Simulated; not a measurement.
# K3YF6: Ca on a K site, part 2 of 4

Aim: put Ca on a K site into a supercell of K3YF6, relax it, and see where its spin, its levels and any extra charge sit.

DFT PBE, scalar-relativistic, plane waves, PAW. The steps go on from the part before.

**3. Relaxing the defect cell**


File input.yaml:

```yaml
crystal:
  lattice:
    - [9.43621, 0.0, 0.0]
    - [0.0, 9.43621, 0.0]
    - [0.0, 0.0, 9.43621]
  atoms:
    - { symbol: Ca, position: [0.7455899928, 0.7494627364, 0.7534217458], spin: 0.5 }
    - { symbol: K, position: [0.25, 0.25, 0.75] }
    - { symbol: K, position: [0.25, 0.75, 0.25] }
    - { symbol: K, position: [0.75, 0.25, 0.25] }
    - { symbol: K, position: [0.25, 0.25, 0.25] }
    - { symbol: K, position: [0.75, 0.75, 0.25] }
    - { symbol: K, position: [0.75, 0.25, 0.75] }
    - { symbol: K, position: [0.25, 0.75, 0.75] }
    - { symbol: K, position: [0.5, 0.5, 0.5] }
    - { symbol: K, position: [0.0, 0.0, 0.5] }
    - { symbol: K, position: [0.0, 0.5, 0.0] }
    - { symbol: K, position: [0.5, 0.0, 0.0] }
    - { symbol: "Y", position: [0.0, 0.0, 0.0] }
    - { symbol: "Y", position: [0.5, 0.5, 0.0] }
    - { symbol: "Y", position: [0.5, 0.0, 0.5] }
    - { symbol: "Y", position: [0.0, 0.5, 0.5] }
    - { symbol: F, position: [0.231166, 0.5, 0.5] }
    - { symbol: F, position: [0.731166, 0.0, 0.5], spin: 0.5 }
    - { symbol: F, position: [0.731166, 0.5, 0.0], spin: 0.5 }
    - { symbol: F, position: [0.231166, 0.0, 0.0] }
    - { symbol: F, position: [0.5, 0.5, 0.231166] }
    - { symbol: F, position: [0.0, 0.0, 0.231166] }
    - { symbol: F, position: [0.0, 0.5, 0.731166], spin: 0.5 }
    - { symbol: F, position: [0.5, 0.0, 0.731166], spin: 0.5 }
    - { symbol: F, position: [0.768834, 0.5, 0.5], spin: 0.5 }
    - { symbol: F, position: [0.268834, 0.0, 0.5] }
    - { symbol: F, position: [0.268834, 0.5, 0.0] }
    - { symbol: F, position: [0.768834, 0.0, 0.0], spin: 0.5 }
    - { symbol: F, position: [0.5, 0.231166, 0.5] }
    - { symbol: F, position: [0.0, 0.731166, 0.5], spin: 0.5 }
    - { symbol: F, position: [0.0, 0.231166, 0.0] }
    - { symbol: F, position: [0.5, 0.731166, 0.0], spin: 0.5 }
    - { symbol: F, position: [0.5, 0.768834, 0.5], spin: 0.5 }
    - { symbol: F, position: [0.0, 0.268834, 0.5] }
    - { symbol: F, position: [0.0, 0.768834, 0.0], spin: 0.5 }
    - { symbol: F, position: [0.5, 0.268834, 0.0] }
    - { symbol: F, position: [0.5, 0.5, 0.768834], spin: 0.5 }
    - { symbol: F, position: [0.0, 0.0, 0.768834], spin: 0.5 }
    - { symbol: F, position: [0.0, 0.5, 0.268834] }
    - { symbol: F, position: [0.5, 0.0, 0.268834] }
magnetization:
  spin_polarized: true
basis:
  ecutwfc: 420
  fft_grid_basis: typed
kpoints:
  mp_grid: { grid: [1, 1, 1] }
hamiltonian:
  xc: pbe
scf:
  occupations: { method: gaussian, width: 0.05 }
output:
  forces: true
  stress: false
  eigenvalues: false
  bader: false
  write_density: false
  volumetric_format: npy
  populations: true
relax:
  adjacent_minimum: "off"
  max_steps: 30
  f_tol: 0.05
```

Command:

```bash
$ dft run input.yaml --threads 4 --pin off --max-ram 10240MiB --backend cpu --events-out ev --progress --plain --runs-dir out
```

The program printed:

```text
settings of this run that can trade accuracy for cost: output.eigenvalues: false. Do not mix this run's numbers with those of runs without the same settings; the input reference describes each key
Warning: RAYON_NUM_THREADS=4 ignored (pool sized by the plan → 4); use --threads N
Engine: dft, aarch64-unknown-linux-gnu
Pseudopotentials: kind: paw
Pseudopotential: Ca, paw, valence charge 10, recommended cutoff 420 eV (normal), Ca.paw
Pseudopotential: K, paw, valence charge 9, recommended cutoff 420 eV (normal), K.paw
Pseudopotential: Y, paw, valence charge 11, recommended cutoff 420 eV (normal), Y.paw
Pseudopotential: F, paw, valence charge 7, recommended cutoff 420 eV (normal), F.paw
Functional definition: PBE
  parameter kappa = 0.804
  parameter beta = 0.06672455060314922
  exchange = pbe_x(kappa = kappa, mu = beta*pi^2/3)
  correlation = pbe_c(beta = beta)
Crystal: 40 atoms, lattice volume = 840.220 Å³
Basis set: ecut = 420 eV, 16375 PW (Γ), exchange–correlation on 128×128×128 points (8 copies of the dense FFT grid, shifted against one another)
Bands: 204, of which v1, the nominal top of the filled ones, is band 161 counted from 1 (160 counted from 0)
Symmetry: 1 space group operations
Space group: P1 (ITA 1), of the structure as read, at distance tolerance 9.4e-5 Å
Magnetic group: BNS 1.1 (UNI 1), of the structure as read, at distance tolerance 9.4e-5 Å
k-points: 1
Non-local potential: Ca, projectors of the file, l = 0: 3, l = 1: 2, l = 2: 2
Non-local potential: K, projectors of the file, l = 0: 3, l = 1: 2, l = 2: 2
Non-local potential: Y, projectors of the file, l = 0: 3, l = 1: 2, l = 2: 2, l = 3: 1
Non-local potential: F, projectors of the file, l = 0: 2, l = 1: 2, l = 2: 1
PAW form: soft (Blöchl's): semilocal exchange-correlation on the pseudo side does not see the compensation charge
PAW one-centre angular grid: Ca, 110 points (default); XC on 64 Gauss nodes
PAW one-centre angular grid: K, 110 points (default); XC on 64 Gauss nodes
PAW one-centre angular grid: Y, 590 points (default); XC on 64 Gauss nodes
PAW one-centre angular grid: F, 110 points (default); XC on 64 Gauss nodes
Initial density: superposition of atomic densities (chi_scale 0.1, normalization cell, long waves kept (reshape's long-wave potential 0.06 eV rms))
Starting moments: Σ|m| = 6.5 μB on 13 of 40 sites
Initial wavefunctions: pseudopotential atomic-orbital guess
Functional: x = pbe(κ = 0.804, μ = 0.2195149727645171), c = pbe(β = 0.06672455060314922)
SCF iter   1: F=—  HF=-53633.744307 eV  |F-HF|=—  |Δ(HF+E_count)|=         —  Δρ=8.30e-2 (↑8.30e-2 ↓6.17e-2)  dr2=1.63e2  dr2_m=2.36e0  M=1.000 μB ∫|m|=2.536 μB  β_m=0.30  ethr=3.10e-3  ⟨swp⟩=10.0  Hψ=1889  notcnv=0  defer=44
Mixer restart at iter 1: flushing history
preconditioner: auto → Resta (q_TF=auto, 2.324 Å⁻¹)  ε∞=3.4  [insulator: Δε(μ)=0.345 eV  Ē_g=13.175 eV  σ=0.050 eV  W_gap=0.53  n_scr=178 (ndim 8)  ℏωp=20.6 eV  f_vac=0.002  D(μ)=27.71/eV (n_scr^D=202)  ε∞_Penn≈3.4]
spin=Collinear: Resta preconditioning applied to the charge; magnetization (m = ρ↑ − ρ↓) channel mixes plain (no charge-response kernel on spin).
SCF iter   2: F=—  HF=-53588.242301 eV  |F-HF|=—  |Δ(HF+E_count)|=    4.55e1  Δρ=2.88e-2 (↑2.88e-2 ↓2.07e-2)  dr2=2.17e1  dr2_m=1.71e0  M=0.655 μB ∫|m|=1.221 μB  β_m=0.35  ethr=3.10e-3  ⟨swp⟩=4.0  Hψ=903  notcnv=0  defer=72
SCF iter   3: F=—  HF=-53585.208565 eV  |F-HF|=—  |Δ(HF+E_count)|=    3.03e0  Δρ=1.60e-2 (↑1.21e-2 ↓1.60e-2)  dr2=6.39e0  dr2_m=7.04e-1  M=0.769 μB ∫|m|=1.039 μB  β_m=0.59  ethr=3.10e-3  ⟨swp⟩=3.0  Hψ=735  notcnv=0  defer=72
SCF iter   4: F=—  HF=-53589.556920 eV  |F-HF|=—  |Δ(HF+E_count)|=    4.35e0  Δρ=5.83e-3 (↑5.83e-3 ↓4.21e-3)  dr2=7.15e-1  dr2_m=3.62e-2  M=0.981 μB ∫|m|=1.032 μB  β_m=0.61  ethr=1.99e-3  ⟨swp⟩=2.5  Hψ=774  notcnv=0  defer=74
SCF iter   5: F=—  HF=-53589.594376 eV  |F-HF|=—  |Δ(HF+E_count)|=   3.75e-2  Δρ=2.16e-3 (↑1.95e-3 ↓2.16e-3)  dr2=1.61e-1  dr2_m=2.53e-3  M=0.999 μB ∫|m|=1.021 μB  β_m=0.74  ethr=2.23e-4  ⟨swp⟩=3.5  Hψ=679  notcnv=0  defer=74
SCF iter   6: F=—  HF=-53589.634033 eV  |F-HF|=—  |Δ(HF+E_count)|=         —  Δρ=1.34e-3 (↑1.34e-3 ↓1.33e-3)  dr2=4.08e-2  dr2_m=1.16e-4  M=1.000 μB ∫|m|=1.016 μB  β_m=0.74  ethr=5.01e-5  ⟨swp⟩=3.0  Hψ=752  notcnv=0  defer=74
SCF iter   7: F=—  HF=-53589.638405 eV  |F-HF|=—  |Δ(HF+E_count)|=   4.37e-3  Δρ=3.95e-4 (↑3.95e-4 ↓3.85e-4)  dr2=3.61e-3  dr2_m=2.86e-5  M=1.000 μB ∫|m|=1.016 μB  β_m=0.72  ethr=1.27e-5  ⟨swp⟩=2.0  Hψ=680  notcnv=0  defer=74
SCF iter   8: F=—  HF=-53589.638844 eV  |F-HF|=—  |Δ(HF+E_count)|=   4.39e-4  Δρ=1.31e-4 (↑1.28e-4 ↓1.31e-4)  dr2=8.07e-4  dr2_m=4.34e-6  M=1.000 μB ∫|m|=1.015 μB  β_m=0.86  ethr=1.13e-6  ⟨swp⟩=2.0  Hψ=697  notcnv=0  defer=74
SCF iter   9: F=—  HF=-53589.639445 eV  |F-HF|=—  |Δ(HF+E_count)|=   6.00e-4  Δρ=3.96e-5 (↑3.96e-5 ↓3.80e-5)  dr2=1.09e-4  dr2_m=1.03e-6  M=1.000 μB ∫|m|=1.014 μB  β_m=0.93  ethr=2.51e-7  ⟨swp⟩=2.0  Hψ=621  notcnv=0  defer=74
SCF iter  10: F=-53589.639518 eV  HF=-53589.639531 eV  |F-HF|=1.35e-5  |Δ(HF+E_count)|=   8.64e-5  Δρ=2.44e-5 (↑2.44e-5 ↓2.21e-5)  dr2=1.95e-5  dr2_m=1.39e-7  M=1.000 μB ∫|m|=1.014 μB  ethr=1.95e-8  ⟨swp⟩=2.0  Hψ=1249  notcnv=0
SCF 1 converged in 10 iterations: F = -53589.639518 eV  dr2 = 1.95e-5
relax step   1: F+E_penalty+E_count = -53589.63951756 eV  Δ(F+E_penalty+E_count) = +0.000e0 eV  max|allowed force component| = 2.136e-1 eV/Å  Δτ_max = 0.0000 Å  (10 SCF iters, dr2 threshold 6.25e-5 eV, accepted)
[... from here on, the SCF cycles and remarks between the steps are left out, and one step in 2 is shown ...]
relax step   2: F+E_penalty+E_count = -53589.82193835 eV  Δ(F+E_penalty+E_count) = -1.824e-1 eV  max|allowed force component| = 1.240e-1 eV/Å  Δτ_max = 0.1259 Å  (8 SCF iters, dr2 threshold 2.85e-6 eV, accepted)
relax step   4: F+E_penalty+E_count = -53590.54783194 eV  Δ(F+E_penalty+E_count) = -3.455e-1 eV  max|allowed force component| = 4.989e-1 eV/Å  Δτ_max = 0.1950 Å  (8 SCF iters, dr2 threshold 4.22e-5 eV, accepted)
relax step   6: F+E_penalty+E_count = -53591.33256255 eV  Δ(F+E_penalty+E_count) = -4.236e-1 eV  max|allowed force component| = 4.883e-1 eV/Å  Δτ_max = 0.1970 Å  (8 SCF iters, dr2 threshold 9.96e-5 eV, accepted)
relax step   8: F+E_penalty+E_count = -53592.19193292 eV  Δ(F+E_penalty+E_count) = -4.411e-1 eV  max|allowed force component| = 2.811e-1 eV/Å  Δτ_max = 0.1951 Å  (8 SCF iters, dr2 threshold 8.13e-5 eV, accepted)
relax step  10: F+E_penalty+E_count = -53592.93166914 eV  Δ(F+E_penalty+E_count) = -3.317e-1 eV  max|allowed force component| = 2.390e-1 eV/Å  Δτ_max = 0.1922 Å  (8 SCF iters, dr2 threshold 4.09e-5 eV, accepted)
relax step  12: F+E_penalty+E_count = -53593.39126964 eV  Δ(F+E_penalty+E_count) = -2.124e-1 eV  max|allowed force component| = 1.480e-1 eV/Å  Δτ_max = 0.2000 Å  (9 SCF iters, dr2 threshold 1.92e-5 eV, accepted)
relax step  14: F+E_penalty+E_count = -53593.69711014 eV  Δ(F+E_penalty+E_count) = -1.081e-1 eV  max|allowed force component| = 1.118e-1 eV/Å  Δτ_max = 0.2000 Å  (9 SCF iters, dr2 threshold 9.61e-6 eV, accepted)
relax step  16: F+E_penalty+E_count = -53593.87570600 eV  Δ(F+E_penalty+E_count) = -8.185e-2 eV  max|allowed force component| = 5.053e-2 eV/Å  Δτ_max = 0.2000 Å  (10 SCF iters, dr2 threshold 2.81e-6 eV, accepted)
relax step  18: F+E_penalty+E_count = -53593.90620338 eV  Δ(F+E_penalty+E_count) = +1.867e-2 eV  max|allowed force component| = 1.904e-1 eV/Å  Δτ_max = 0.1939 Å  (12 SCF iters, rejected (line search))
relax step  20: F+E_penalty+E_count = -53593.96897978 eV  Δ(F+E_penalty+E_count) = -1.798e-2 eV  max|allowed force component| = 3.617e-2 eV/Å  Δτ_max = 0.0968 Å  (11 SCF iters, accepted)
relax step  22: F+E_penalty+E_count = -53593.99350932 eV  Δ(F+E_penalty+E_count) = -6.794e-3 eV  max|allowed force component| = 1.171e-1 eV/Å  Δτ_max = 0.1949 Å  (9 SCF iters, dr2 threshold 2.63e-6 eV, accepted)
relax step  24: F+E_penalty+E_count = -53594.00776611 eV  Δ(F+E_penalty+E_count) = -6.490e-3 eV  max|allowed force component| = 1.390e-2 eV/Å  Δτ_max = 0.1117 Å  (10 SCF iters, accepted)
relax step  25: F+E_penalty+E_count = -53594.00886814 eV  Δ(F+E_penalty+E_count) = -1.102e-3 eV  max|allowed force component| = 1.751e-2 eV/Å  Δτ_max = 0.0875 Å  (9 SCF iters, accepted)
SCF converged after 9 iterations
Magnetization: -0.0000 μB (160.5000 up, 160.5000 down)
Absolute magnetization: 0.0000 μB (∫|ρ↑−ρ↓|, with the PAW one-centre terms)
Spin contamination: 0.0000 ħ² per cell (⟨S²⟩ above its minimum at these occupations)
Per-site moments (μB) at R_I (Å): [(-9.801103869552658e-8, 0.9237428522721142), (-7.783891393130049e-8, 1.1100805258526936), (-8.490514372442744e-8, 1.1066931307754697), (-1.0763535639846009e-7, 1.1145167475911588), (-8.991037995905644e-8, 1.099360079816119), (-1.0183475551645825e-7, 1.1167340899629896), (-8.226137718684356e-8, 1.0834419289346497), (-7.886637624571076e-8, 1.1054077350873652), (-8.039169159532553e-8, 1.098731672213821), (-7.518910427447059e-8, 1.1031479663016408), (-6.063074762959497e-8, 1.1051468217644553), (-9.382997788923026e-8, 1.0861495675767507), (-3.82391906707137e-8, 0.9024959036286292), (-7.318066780904637e-8, 0.8851053196639244), (-5.344401147804145e-8, 0.8908218276749856), (-4.2541899114591384e-8, 0.9007187771595514), (-5.382776582342976e-9, 0.9153244560717241), (5.404874452636534e-7, 0.9066576770562365), (1.3541921178895058e-7, 0.940379626731107), (-3.8923763137796967e-8, 0.9051485494688374), (-1.4812259992887071e-8, 0.8892994837618031), (-2.7135474666961134e-9, 0.9070923593213354), (1.6574089313820945e-9, 0.9036962676874799), (6.844210011345771e-8, 0.9332271305657938), (1.3055595494874e-7, 0.9007187771595514), (6.453482271186557e-9, 0.9006159090206383), (-7.918623455222125e-9, 0.8851053196639244), (1.0490150505945985e-7, 0.9237428522721142), (-1.7750530704652255e-8, 0.8967404777294782), (8.97723326921635e-8, 0.9020689580311125), (1.9392138034122765e-8, 0.9024959036286292), (3.446968634529095e-7, 0.9287192864782899), (2.375937304893175e-8, 0.9436203267786835), (-1.6794083035704802e-8, 0.9147095068518715), (6.744393277076947e-8, 0.9075644801102158), (-1.6160825010751508e-9, 0.8918425855850741), (3.5101889708268046e-8, 0.9391931346288964), (2.3383476372711946e-7, 0.9118375933623581), (-4.1838607937182755e-8, 0.9090798749596815), (1.2466329061138858e-8, 0.8908218276749856)]
Free energy (F): -53594.008868 eV
Harris-Foulkes:  -53594.008868 eV  (|F-HF|=4.47e-9)
Internal energy: -53593.980659 eV  (E = F + TS)
E sigma→0 (E₀):  -53593.994763 eV
Entropy (-TS):   -0.028209 eV (-0.705 meV/atom)
Fermi energy:    6.087044 eV
--- Per-component energies (eV) ---
  E_band       = -3065.869409
  E_kinetic    = 9253.069158
  E_local      = -27768.802139  (includes V_loc(G=0)·N_el)
  E_nonlocal   = 2157.299357
  E_hartree    = 10362.059435
  E_xc         = -4249.918213
  E_vxc        = -5256.804967  (∫ρ·V_xc dr)
  E_paw        = -25567.996911  (= ΣΔE_a)
  E_vpaw       = -2174.798201  (= ΣTr[D̂ρ^β])
  E_aug_tail   = 0.049382  (compensation charges beyond the density's cutoff)
  E_ewald      = -17779.740729
  E_smearing   = -0.028209  (= −TS)
  E_closure    = -0.000000  (closes the sum)
  Σ components = -53594.008868   (vs F -53594.008868, Δ=0.00e0)
--- Forces (eV/Å), atoms counted from 1 ---
  atom   1  Ca     0.01750736     0.00003566    -0.01674108
  atom   2  K     -0.00083590    -0.00425592    -0.00091042
  atom   3  K      0.00496719    -0.00221496    -0.00491278
  atom   4  K      0.00072677     0.00155500     0.00266791
  atom   5  K     -0.00282915    -0.00188315    -0.00078265
  atom   6  K      0.00545889    -0.00616206     0.00096354
  atom   7  K     -0.00018334    -0.00866506    -0.00428619
  atom   8  K      0.00125467    -0.00014874     0.00212296
  atom   9  K      0.00203557    -0.00098064     0.00044679
  atom  10  K     -0.00017549     0.00721019    -0.00108560
  atom  11  K      0.00067587     0.00148629     0.00278978
  atom  12  K     -0.00060652     0.00131228    -0.00252521
  atom  13  Y      0.00461960    -0.00284694    -0.00937258
  atom  14  Y     -0.00434205    -0.00918249    -0.01132172
  atom  15  Y     -0.01306468     0.00042910    -0.00438221
  atom  16  Y     -0.00458709    -0.00506498    -0.00672567
  atom  17  F     -0.00465298     0.00119438    -0.00001329
  atom  18  F     -0.00574085    -0.00554159    -0.00183733
  atom  19  F     -0.01009181     0.01215454     0.00041185
  atom  20  F     -0.00572343    -0.00053822    -0.00094920
  atom  21  F      0.00263745    -0.00358885     0.01273250
  atom  22  F      0.00455288    -0.00275329    -0.00261947
  atom  23  F     -0.00069073    -0.00021860     0.00096250
  atom  24  F     -0.00014253     0.00043165    -0.00064291
  atom  25  F     -0.00305561     0.00310281     0.00487046
  atom  26  F      0.01126887     0.00449866     0.00093460
  atom  27  F     -0.00657645    -0.00211009     0.00292771
  atom  28  F      0.00518910     0.00807138     0.00802095
  atom  29  F      0.00461742    -0.00842900    -0.00063283
  atom  30  F     -0.00233288    -0.00138757     0.00286203
  atom  31  F      0.00743147     0.00540978    -0.00241129
  atom  32  F     -0.00377830     0.00812139     0.00179614
  atom  33  F     -0.00197438     0.00521368    -0.00045011
  atom  34  F      0.00553855     0.00288351     0.00353883
  atom  35  F     -0.00172701     0.00118350     0.00251769
  atom  36  F      0.00178243     0.00034599     0.00437442
  atom  37  F     -0.00650644    -0.00724578     0.00089069
  atom  38  F     -0.00329768     0.00273466     0.00611527
  atom  39  F      0.00315836    -0.00077997    -0.00636642
  atom  40  F     -0.00050378     0.00662377     0.01703750
  max |Σ_I F_I| component: 1.52e-5 eV/Å
--- Relaxed structure (25 steps of the walk, 24 accepted, 0 SCFs on fresh bases) ---
  F+E_penalty+E_count = -53594.00886814 eV   max|allowed force component| = 1.751e-2 eV/Å
  atoms:
    - { symbol: Ca, position: [0.643874746268847, 0.7607354691958098, 0.794168306621309] }
    - { symbol: K, position: [0.22947349140650844, 0.25498130220921594, 0.7342998502080923] }
    - { symbol: K, position: [0.21212557674770346, 0.7412804371236983, 0.2571110323377104] }
    - { symbol: K, position: [0.7688879983984956, 0.24276274096726436, 0.29189700334009266] }
    - { symbol: K, position: [0.22665372227623734, 0.2830805806886913, 0.27054558764024783] }
    - { symbol: K, position: [0.7376148097192604, 0.7688210832109358, 0.26294183508311786] }
    - { symbol: K, position: [0.7416078938118982, 0.2667988311241478, 0.753498925978773] }
    - { symbol: K, position: [0.22543799732655945, 0.7555174424354256, 0.7468457296774806] }
    - { symbol: K, position: [0.5039310718517278, 0.5002893712270562, 0.498890113962504] }
    - { symbol: K, position: [-0.012477323857723757, -0.01212812632485395, 0.5157157626906921] }
    - { symbol: K, position: [-0.00811916029210302, 0.5041465498198553, -0.00936508620122415] }
    - { symbol: K, position: [0.46603793684421574, 0.026972292401925637, 0.026656515061113387] }
    - { symbol: Y, position: [-0.003814782047076965, 0.0009097198920715718, -0.00831743317550863] }
    - { symbol: Y, position: [0.505616003687445, 0.5075260582673837, 0.0010385099361456985] }
    - { symbol: Y, position: [0.5020563200953838, -0.009168639554039078, 0.51718768858748] }
    - { symbol: Y, position: [0.0030953591326831715, 0.4923255913804645, 0.49205836050474694] }
    - { symbol: F, position: [0.2296033424811722, 0.5206424029244625, 0.4355783901723152] }
    - { symbol: F, position: [0.714751465116375, 0.08311653373353238, 0.5395416381446566] }
    - { symbol: F, position: [0.7193282995005581, 0.5456386906722276, -0.10498477854974389] }
    - { symbol: F, position: [0.1969254299336727, 0.07246385516515409, 0.08473300654001496] }
    - { symbol: F, position: [0.5916100506269092, 0.4759546584471623, 0.21033773221996216] }
    - { symbol: F, position: [-0.09913626712871633, -0.002656873173131337, 0.20430572445868117] }
    - { symbol: F, position: [0.07007582627830353, 0.5111700061670904, 0.7135535801646136] }
    - { symbol: F, position: [0.487411178729789, -0.0558817330612797, 0.7518904206968289] }
    - { symbol: F, position: [0.7814795052416839, 0.4367254226634701, 0.5286924667892704] }
    - { symbol: F, position: [0.2938428025540956, -0.10689781107585526, 0.49206930516715874] }
    - { symbol: F, position: [0.2894017599463923, 0.5025270577483554, 0.07127460047750107] }
    - { symbol: F, position: [0.8003184519930199, -0.08738982957044919, -0.11213548337182666] }
    - { symbol: F, position: [0.4188788193465891, 0.20548911209896223, 0.5260537633752849] }
    - { symbol: F, position: [-0.027270209284740814, 0.7149276532690327, 0.43519068777528697] }
    - { symbol: F, position: [-0.07193097505216516, 0.2194221743690382, -0.04534472957153556] }
    - { symbol: F, position: [0.5400364162327167, 0.7428239628053547, 0.020483778783044068] }
    - { symbol: F, position: [0.6144830273476397, 0.7785066864652327, 0.5495589377571637] }
    - { symbol: F, position: [0.05366004084930742, 0.26331375298911275, 0.5068978033007489] }
    - { symbol: F, position: [0.07440137001884212, 0.7821291498563392, 0.01121088835420729] }
    - { symbol: F, position: [0.5025203078158371, 0.29357391276719874, -0.08088678630229754] }
    - { symbol: F, position: [0.45685104414098576, 0.5945592636944318, 0.7813422085832277] }
    - { symbol: F, position: [0.09657635318861055, 0.0068427304399351074, 0.7801084379401144] }
    - { symbol: F, position: [-0.023565964637378495, 0.4383608369699896, 0.26639769104325034] }
    - { symbol: F, position: [0.5433362561904402, -0.020749584030419134, 0.2923797595993002] }
--- Löwdin populations: 40 sites ---
  site symbol       q [e]    m [muB]
     0     Ca      8.2353    -0.0000
     1      K      8.1674    -0.0000
     2      K      8.1753    -0.0000
     3      K      8.1859    -0.0000
     4      K      8.1842    -0.0000
     5      K      8.1958    -0.0000
     6      K      8.1843    -0.0000
     7      K      8.1795    -0.0000
     8      K      8.2035    -0.0000
     9      K      8.1816    -0.0000
    10      K      8.1966    -0.0000
    11      K      8.2319    -0.0000
    12      Y      9.6081    -0.0000
    13      Y      9.6319    -0.0000
    14      Y      9.6154    -0.0000
    15      Y      9.6283    -0.0000
    16      F      7.6319    -0.0000
    17      F      7.6226     0.0000
    18      F      7.6503     0.0000
    19      F      7.6218    -0.0000
    20      F      7.5949    -0.0000
    21      F      7.6205    -0.0000
    22      F      7.6166    -0.0000
    23      F      7.6429    -0.0000
    24      F      7.6153     0.0000
    25      F      7.6119    -0.0000
    26      F      7.5892    -0.0000
    27      F      7.6433     0.0000
    28      F      7.6045    -0.0000
    29      F      7.6152     0.0000
    30      F      7.6166    -0.0000
    31      F      7.6379     0.0000
    32      F      7.6520    -0.0000
    33      F      7.6287    -0.0000
    34      F      7.6233    -0.0000
    35      F      7.6006    -0.0000
    36      F      7.6502    -0.0000
    37      F      7.6300     0.0000
    38      F      7.6238    -0.0000
    39      F      7.6008    -0.0000
  spilling = 0.003896 (of n_electrons = 321.000000)
settings of this run that can trade accuracy for cost: output.eigenvalues: false. Do not mix this run's numbers with those of runs without the same settings; the input reference describes each key
```

Run time: 4.3 min. Hardware: 4 threads of Arm Neoverse V1, shared host; peak memory 1.3 GiB.

```csv
step,energy from step 1 (eV),largest force component (eV/Å)
1,0.000,0.214
2,-0.182,0.124
3,-0.563,0.354
4,-0.908,0.499
5,-1.269,0.397
6,-1.693,0.488
7,-2.111,0.373
8,-2.552,0.281
9,-2.960,0.269
10,-3.292,0.239
11,-3.539,0.182
12,-3.752,0.148
13,-3.950,0.121
14,-4.058,0.112
15,-4.154,0.077
16,-4.236,0.051
17,-4.285,0.057
18,-4.267,0.190
19,-4.311,0.043
20,-4.329,0.036
21,-4.347,0.061
22,-4.354,0.117
23,-4.362,0.059
24,-4.368,0.014
25,-4.369,0.018
```

(Continued in part 3 of 4.)
